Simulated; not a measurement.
# Br− with CS₂: structure and interaction energy

How do Br− and CS₂ sit together, how strongly do they interact, and which methods get it right?

Method: PBE0-D4 structure, single points in def2-TZVPPD; program: unnamed code, Gaussian basis.

Levels: PBE-D4, revPBE-D4, BLYP-D4, r2SCAN-D4, B97M-V, PBE0-D4, B3LYP-D4, HSE06-D4, wB97X-V, wB97M-V, B2PLYP, Hartree-Fock, MP2, CCSD, CCSD(T). The reference is CCSD(T) extrapolated to the basis limit. For elements past Ar these valence bases correlate outer-core shells poorly and lack relativity, so that limit is rough.

Correlated methods freeze the cores. Filled d shells of the heavier atoms are correlated. B3LYP uses VWN-RPA correlation. B2PLYP carries no dispersion term here.

163 further runs of the same task are left out: 163 set aside as unsound or not needed. Runs told in other sessions of the task aren't counted.

## (1) The starting structure

The pair, from a GFN2-xTB docking trial: 4 atoms, charge -1, spin multiplicity 1.

Atoms are counted from 1 here; the program's logs count them from 0.

Bond lengths: S2–C3 1.554 Å, C3–S4 1.582 Å. Angles: S2–C3–S4 166.5°.

As a file:

```xyz
4

Br    0.7463   -0.2868   -2.8617
S    -0.5638    0.3912   -0.5387
C    -0.3492    0.1599    0.9831
S     0.1668   -0.2644    2.4173
```

Atoms 1 to 1 are fragment A (Br−), the rest fragment B (CS₂).

## (2) A first relaxation in a small basis

File pre/in.yaml:

```yaml
crystal:
  periodic: [false, false, false]
  atoms:
    - {symbol: Br, position_ang: [0.746300, -0.286800, -2.861700]}
    - {symbol: S, position_ang: [-0.563800, 0.391200, -0.538700]}
    - {symbol: C, position_ang: [-0.349200, 0.159900, 0.983100]}
    - {symbol: S, position_ang: [0.166800, -0.264400, 2.417300]}
basis:
  gaussian: {orbitals: def2-SVPD}
total_charge: -1
hamiltonian: {xc: pbe, dispersion: d4}
relax: {f_tol: 0.03, max_steps: 250}
```

Command:

```
> dft run in.yaml --threads 4 --pin off --events-out ev --progress --plain --max-ram 9574MiB
```

Standard output, cut to the lines that bear on the results:

```text
Functional definition: PBE
  name "PBE"
  cite "Perdew, Burke & Ernzerhof, Phys. Rev. Lett. 77, 3865 (1996) doi:10.1103/PhysRevLett.77.3865"
  parent pbe
[...]
1148 factors; their error is unknown
[...]
mean field -92720.05454179 eV, -3407.3991565007 hartree, gradient 5.0e-5 eV, S^2 0.000000; 0 other end points of the search recorded, 0 dependent functions left out
[...]
reference -92720.05458244 eV, -3407.3991579942 hartree; 37, 37 occupied and 78, 78 virtual orbitals, 1148 factors
relax step   1: F+E_penalty+E_count = -92720.19299746 eV  Δ(F+E_penalty+E_count) = +0.000e0 eV  max|allowed force component| = 1.131e0 eV/Å  Δτ_max = 0.0000 Å  (27 SCF iters, accepted)
[...]
1148 factors; their error is unknown
[...]
mean field -92720.18175359 eV, -3407.4038314480 hartree, gradient 8.7e-5 eV, S^2 0.000000; 1 other end points of the search recorded, 0 dependent functions left out
[...]
reference -92720.18179487 eV, -3407.4038329649 hartree; 37, 37 occupied and 78, 78 virtual orbitals, 1148 factors
Total energy: -92720.30927700 eV, -3407.4085178470 hartree
Atom 0 at     0.740421    -0.268319    -3.203860 Å, force     0.006097    -0.003729    -0.003679 eV/Å
Atom 1 at    -0.475526     0.338798    -0.473560 Å, force    -0.019113     0.011369     0.020047 eV/Å
Atom 2 at    -0.300706     0.124050     1.072754 Å, force     0.024073    -0.016245     0.001828 eV/Å
Atom 3 at     0.035911    -0.194629     2.604666 Å, force    -0.011057     0.008604    -0.018197 eV/Å
Dipole moment:    -0.289037     0.128295     0.892338 e Å
```

It took 8 s on 4 threads of Arm Neoverse V1, shared host.

The steps of the relaxation: (the energy doesn't fall at every step)

```
step  energy from step 1 (eV)  largest force component (eV/Å)
   1                   0.0000                          1.1311
   2                  -0.0681                          0.4551
   3                  -0.0242                          0.9664
   4                  -0.0882                          0.2571
   5                  -0.1010                          0.3451
   6                  -0.1143                          0.3969
   7                  -0.1162                          0.0241
```

Distances of close pairs at the start and the end, largest changes first:

```
 bond  before (Å)  after (Å)  change (Å)
C3–S4       1.582      1.601      +0.018
S2–C3       1.554      1.571      +0.017
```

## (3) Relaxation at PBE0-D4

File relax/in.yaml:

```yaml
crystal:
  periodic: [false, false, false]
  atoms:
    - {symbol: Br, position_ang: [0.740421, -0.268319, -3.203860]}
    - {symbol: S, position_ang: [-0.475526, 0.338798, -0.473560]}
    - {symbol: C, position_ang: [-0.300706, 0.124050, 1.072754]}
    - {symbol: S, position_ang: [0.035911, -0.194629, 2.604666]}
basis:
  gaussian: {orbitals: def2-TZVPD}
total_charge: -1
hamiltonian: {xc: pbe0, dispersion: d4}
relax: {f_tol: 0.005, max_steps: 200}
```

Command:

```
> dft run in.yaml --threads 4 --pin off --events-out ev --progress --plain --max-ram 9574MiB
```

Standard output, cut to the lines that bear on the results:

```text
Functional definition: PBE0
  name "PBE0"
  cite "Adamo & Barone, J. Chem. Phys. 110, 6158 (1999) doi:10.1063/1.478522"
[... 2 set-up lines as earlier in the session ...]
[...]
1276 factors; their error is unknown
[...]
mean field -92740.69608462 eV, -3408.1577192084 hartree, gradient 1.8e-5 eV, S^2 0.000000; 0 other end points of the search recorded, 0 dependent functions left out
[...]
Total energy: -92740.84724885 eV, -3408.1632743914 hartree
Atom 0 at     0.712111    -0.244483    -3.287779 Å, force    -0.000009     0.000012    -0.000099 eV/Å
Atom 1 at    -0.408988     0.293002    -0.431313 Å, force     0.000310    -0.000257     0.000883 eV/Å
Atom 2 at    -0.267922     0.101594     1.090725 Å, force    -0.000522     0.000424    -0.001338 eV/Å
Atom 3 at    -0.035100    -0.150213     2.628367 Å, force     0.000221    -0.000179     0.000555 eV/Å
Dipole moment:    -0.340255     0.142400     1.181999 e Å
```

Wall time 36 s (4 threads of Arm Neoverse V1, shared host); peak memory 0.56 GiB.

Along the way: (the energy doesn't fall at every step)

```
step  energy from step 1 (eV)  largest force component (eV/Å)
   1                   0.0000                          1.5147
   2                  -0.0292                          0.7657
   3                  -0.0387                          0.0974
   4                  -0.0399                          0.1045
   5                  -0.0408                          0.0309
   6                  -0.0415                          0.0333
   7                  -0.0417                          0.0260
   8                  -0.0400                          0.3973
   9                  -0.0417                          0.0082
  10                  -0.0417                          0.0013
```

Distances of close pairs at the start and the end, largest changes first:

```
 bond  before (Å)  after (Å)  change (Å)
S2–C3       1.571      1.540      -0.030
C3–S4       1.601      1.575      -0.025
```

The shortest distance between the fragments is Br1–S2, 3.12 Å.

Counterpoise needs three runs a level at this geometry: the pair (ab), and each fragment in the basis of the whole pair, with ghost atoms in place of the other (a, b).

## (4) wB97X-V/def2-TZVPPD

File ab/in.yaml:

```yaml
crystal:
  periodic: [false, false, false]
  atoms:
    - {symbol: Br, position_ang: [0.712111, -0.244483, -3.287779]}
    - {symbol: S, position_ang: [-0.408988, 0.293002, -0.431313]}
    - {symbol: C, position_ang: [-0.267922, 0.101594, 1.090725]}
    - {symbol: S, position_ang: [-0.035100, -0.150213, 2.628367]}
basis:
  gaussian: {orbitals: "def2-TZVPPD.json"}
total_charge: -1
hamiltonian: {xc: {name: wB97X-V}}
```

File a/in.yaml:

```yaml
crystal:
  periodic: [false, false, false]
  atoms:
    - {symbol: Br, position_ang: [0.712111, -0.244483, -3.287779]}
basis:
  gaussian:
    orbitals: "def2-TZVPPD.json"
    ghost_atoms:
      - {symbol: S, position_ang: [-0.408988, 0.293002, -0.431313]}
      - {symbol: C, position_ang: [-0.267922, 0.101594, 1.090725]}
      - {symbol: S, position_ang: [-0.035100, -0.150213, 2.628367]}
total_charge: -1
hamiltonian: {xc: {name: wB97X-V}}
```

File b/in.yaml:

```yaml
crystal:
  periodic: [false, false, false]
  atoms:
    - {symbol: S, position_ang: [-0.408988, 0.293002, -0.431313]}
    - {symbol: C, position_ang: [-0.267922, 0.101594, 1.090725]}
    - {symbol: S, position_ang: [-0.035100, -0.150213, 2.628367]}
basis:
  gaussian:
    orbitals: "def2-TZVPPD.json"
    ghost_atoms:
      - {symbol: Br, position_ang: [0.712111, -0.244483, -3.287779]}
hamiltonian: {xc: {name: wB97X-V}}
```

The basis file named in the input lies beside it (Basis Set Exchange, JSON).

One command serves all of them, each in its own folder.

Command:

```
> dft run in.yaml --threads 4 --pin off --events-out ev --progress --plain --max-ram 9574MiB
```

ab printed, cut to the lines that bear on the results:

```text
Functional definition: wB97X-V
  name "wB97X-V"
  cite "Mardirossian & Head-Gordon, Phys. Chem. Chem. Phys. 16, 9904 (2014) doi:10.1039/C3CP54374A"
  cite "Becke, J. Chem. Phys. 107, 8554 (1997) doi:10.1063/1.475007"
  cite "Vydrov & Van Voorhis, J. Chem. Phys. 133, 244103 (2010) doi:10.1063/1.3521275"
[...]
      + integral(e_c_pw_opposite_spin*poly(b97_u_opposite, cos0, cos1)) + vv10(b, c)
1308 factors; their error is unknown
241 factors; integrals over basis functions are off by at most 1.2e-4 eV
[...]
mean field -92747.26935960 eV, -3408.3992826082 hartree, gradient 4.8e-5 eV, S^2 0.000000; 0 other end points of the search recorded, 0 dependent functions left out
reference -92747.26935662 eV, -3408.3992824986 hartree; 37, 37 occupied and 159, 159 virtual orbitals, 1308 factors
Total energy: -92747.26935662 eV, -3408.3992824986 hartree
```

a printed, cut to the lines that bear on the results:

```text
[... 5 set-up lines as earlier in the session ...]
[...]
      + integral(e_c_pw_opposite_spin*poly(b97_u_opposite, cos0, cos1)) + vv10(b, c)
1242 factors; their error is unknown
233 factors; integrals over basis functions are off by at most 1.2e-4 eV
[...]
mean field -70042.15304050 eV, -2574.0016479618 hartree, gradient 7.1e-5 eV, S^2 0.000000; 0 other end points of the search recorded, 0 dependent functions left out
reference -70042.15303821 eV, -2574.0016478779 hartree; 18, 18 occupied and 178, 178 virtual orbitals, 1242 factors
Total energy: -70042.15303821 eV, -2574.0016478779 hartree
```

b printed, cut to the lines that bear on the results:

```text
[... 5 set-up lines as earlier in the session ...]
[...]
      + integral(e_c_pw_opposite_spin*poly(b97_u_opposite, cos0, cos1)) + vv10(b, c)
1266 factors; their error is unknown
224 factors; integrals over basis functions are off by at most 1.2e-4 eV
[...]
mean field -22704.78278613 eV, -834.3853775357 hartree, gradient 1.0e-5 eV, S^2 0.000000; 0 other end points of the search recorded, 0 dependent functions left out
reference -22704.78278335 eV, -834.3853774337 hartree; 19, 19 occupied and 177, 177 virtual orbitals, 1266 factors
Total energy: -22704.78278335 eV, -834.3853774337 hartree
```

Wall times: 6 s (ab), 3.4 s (a), 4.1 s (b) on 4 threads of Arm Neoverse V1, shared host; peak memory 0.59 GiB.

E(ab) − E(a) − E(b) = -334 meV.

## (5) wB97M-V/def2-TZVPPD

The same edit goes into each in.yaml of step 4 (ab, a, b):

```diff
-hamiltonian: {xc: {name: wB97X-V}}
+hamiltonian: {xc: {name: wB97M-V}}
```

Each run has its own folder and the same command.

Command:

```
> dft run in.yaml --threads 4 --pin off --events-out ev --progress --plain --max-ram 9574MiB
```

ab printed, cut to the lines that bear on the results:

```text
Functional definition: wB97M-V
  name "wB97M-V"
  cite "Mardirossian & Head-Gordon, J. Chem. Phys. 144, 214110 (2016) doi:10.1063/1.4952647"
[... 2 set-up lines as earlier in the session ...]
  # Of w^i u^j: cxij and so on, Table III.
[...]
  gx(w, u) = 1 - cx + cx01*u + cx10*w
[...]
      + integral(e_c_pw_mod_opposite_spin*gos(b97_w_opposite, b97_u_opposite)) + vv10(b, c)
1259 factors; their error is unknown
241 factors; integrals over basis functions are off by at most 1.2e-4 eV
[...]
mean field -92752.28841792 eV, -3408.5837295994 hartree, gradient 3.4e-5 eV, S^2 0.000000; 0 other end points of the search recorded, 0 dependent functions left out
reference -92752.28849032 eV, -3408.5837322600 hartree; 37, 37 occupied and 159, 159 virtual orbitals, 1259 factors
Total energy: -92752.28849032 eV, -3408.5837322600 hartree
```

a printed, cut to the lines that bear on the results:

```text
[... 5 set-up lines as earlier in the session ...]
  # Of w^i u^j: cxij and so on, Table III.
[...]
  gx(w, u) = 1 - cx + cx01*u + cx10*w
[...]
      + integral(e_c_pw_mod_opposite_spin*gos(b97_w_opposite, b97_u_opposite)) + vv10(b, c)
1235 factors; their error is unknown
233 factors; integrals over basis functions are off by at most 1.2e-4 eV
[...]
mean field -70044.68591847 eV, -2574.0947295104 hartree, gradient 2.4e-5 eV, S^2 0.000000; 0 other end points of the search recorded, 0 dependent functions left out
reference -70044.68597643 eV, -2574.0947316406 hartree; 18, 18 occupied and 178, 178 virtual orbitals, 1235 factors
Total energy: -70044.68597643 eV, -2574.0947316406 hartree
```

b printed, cut to the lines that bear on the results:

```text
[... 5 set-up lines as earlier in the session ...]
  # Of w^i u^j: cxij and so on, Table III.
[...]
  gx(w, u) = 1 - cx + cx01*u + cx10*w
[...]
      + integral(e_c_pw_mod_opposite_spin*gos(b97_w_opposite, b97_u_opposite)) + vv10(b, c)
1224 factors; their error is unknown
224 factors; integrals over basis functions are off by at most 1.2e-4 eV
[...]
mean field -22707.25725639 eV, -834.4763126405 hartree, gradient 1.2e-5 eV, S^2 0.000000; 0 other end points of the search recorded, 0 dependent functions left out
reference -22707.25733256 eV, -834.4763154398 hartree; 19, 19 occupied and 177, 177 virtual orbitals, 1224 factors
Total energy: -22707.25733256 eV, -834.4763154398 hartree
```

Wall times: 8 s (ab), 3.9 s (a), 4.6 s (b) on 4 threads of Arm Neoverse V1, shared host; peak memory 0.6 GiB.

E(ab) − E(a) − E(b) = -345 meV.

## (6) B2PLYP/def2-TZVPPD

The same edit goes into each in.yaml of step 5 (ab, a, b):

```diff
-hamiltonian: {xc: {name: wB97M-V}}
+hamiltonian: {xc: {name: B2PLYP}}
```

Each run has its own folder and the same command.

Command:

```
> dft run in.yaml --threads 4 --pin off --events-out ev --progress --plain --max-ram 9574MiB
```

ab printed, cut to the lines that bear on the results:

```text
Functional definition: B2PLYP
  name "B2PLYP"
  cite "Grimme, J. Chem. Phys. 124, 034108 (2006) doi:10.1063/1.2148954"
  cite "Becke, Phys. Rev. A 38, 3098 (1988) doi:10.1103/PhysRevA.38.3098"
  cite "Lee, Yang & Parr, Phys. Rev. B 37, 785 (1988) doi:10.1103/PhysRevB.37.785"
[...]
1185 factors; integrals over basis functions are off by at most 9.2e-4 eV
[...]
mean field -92732.53731924 eV, -3407.8578901106 hartree, gradient 3.8e-6 eV, S^2 0.000000; 0 other end points of the search recorded, 0 dependent functions left out
20 core orbitals not correlated: weight in the atoms' cores, before any rotation towards them, 1.000 or more for the frozen orbitals, at most 0.000 for the correlated occupied ones
reference -92732.53748465 eV, -3407.8578961895 hartree; 17, 17 occupied and 159, 159 virtual orbitals, 1185 factors
second order -26.67991539 eV of doubles, -0.00000000 eV of singles
Total energy: -92739.74106181 eV, -3408.1226227672 hartree
```

Output in a, cut to the lines that bear on the results:

```text
[... 5 set-up lines as earlier in the session ...]
[...]
1187 factors; integrals over basis functions are off by at most 9.1e-4 eV
[...]
mean field -70035.73366134 eV, -2573.7657401289 hartree, gradient 5.1e-6 eV, S^2 0.000000; 0 other end points of the search recorded, 0 dependent functions left out
9 core orbitals not correlated: weight in the atoms' cores, before any rotation towards them, 1.000 or more for the frozen orbitals, at most 0.000 for the correlated occupied ones
reference -70035.73379245 eV, -2573.7657449473 hartree; 9, 9 occupied and 178, 178 virtual orbitals, 1187 factors
second order -9.18218948 eV of doubles, -0.00000000 eV of singles
Total energy: -70038.21298361 eV, -2573.8568535420 hartree
```

b printed, cut to the lines that bear on the results:

```text
[... 5 set-up lines as earlier in the session ...]
[...]
1145 factors; integrals over basis functions are off by at most 9.2e-4 eV
[...]
mean field -22696.56502659 eV, -834.0833804427 hartree, gradient 5.0e-6 eV, S^2 0.000000; 0 other end points of the search recorded, 0 dependent functions left out
11 core orbitals not correlated: weight in the atoms' cores, before any rotation towards them, 1.000 or more for the frozen orbitals, at most 0.000 for the correlated occupied ones
reference -22696.56519019 eV, -834.0833864549 hartree; 8, 8 occupied and 177, 177 virtual orbitals, 1145 factors
second order -17.17579304 eV of doubles, -0.00000000 eV of singles
Total energy: -22701.20265431 eV, -834.2538101179 hartree
```

Times: 4.3 s (ab), 2.5 s (a), 2.6 s (b) on 4 threads of Arm Neoverse V1, shared host; peak memory 0.46 GiB.

E(ab) − E(a) − E(b) = -325 meV.

(Part 1 of 3 ends here.)
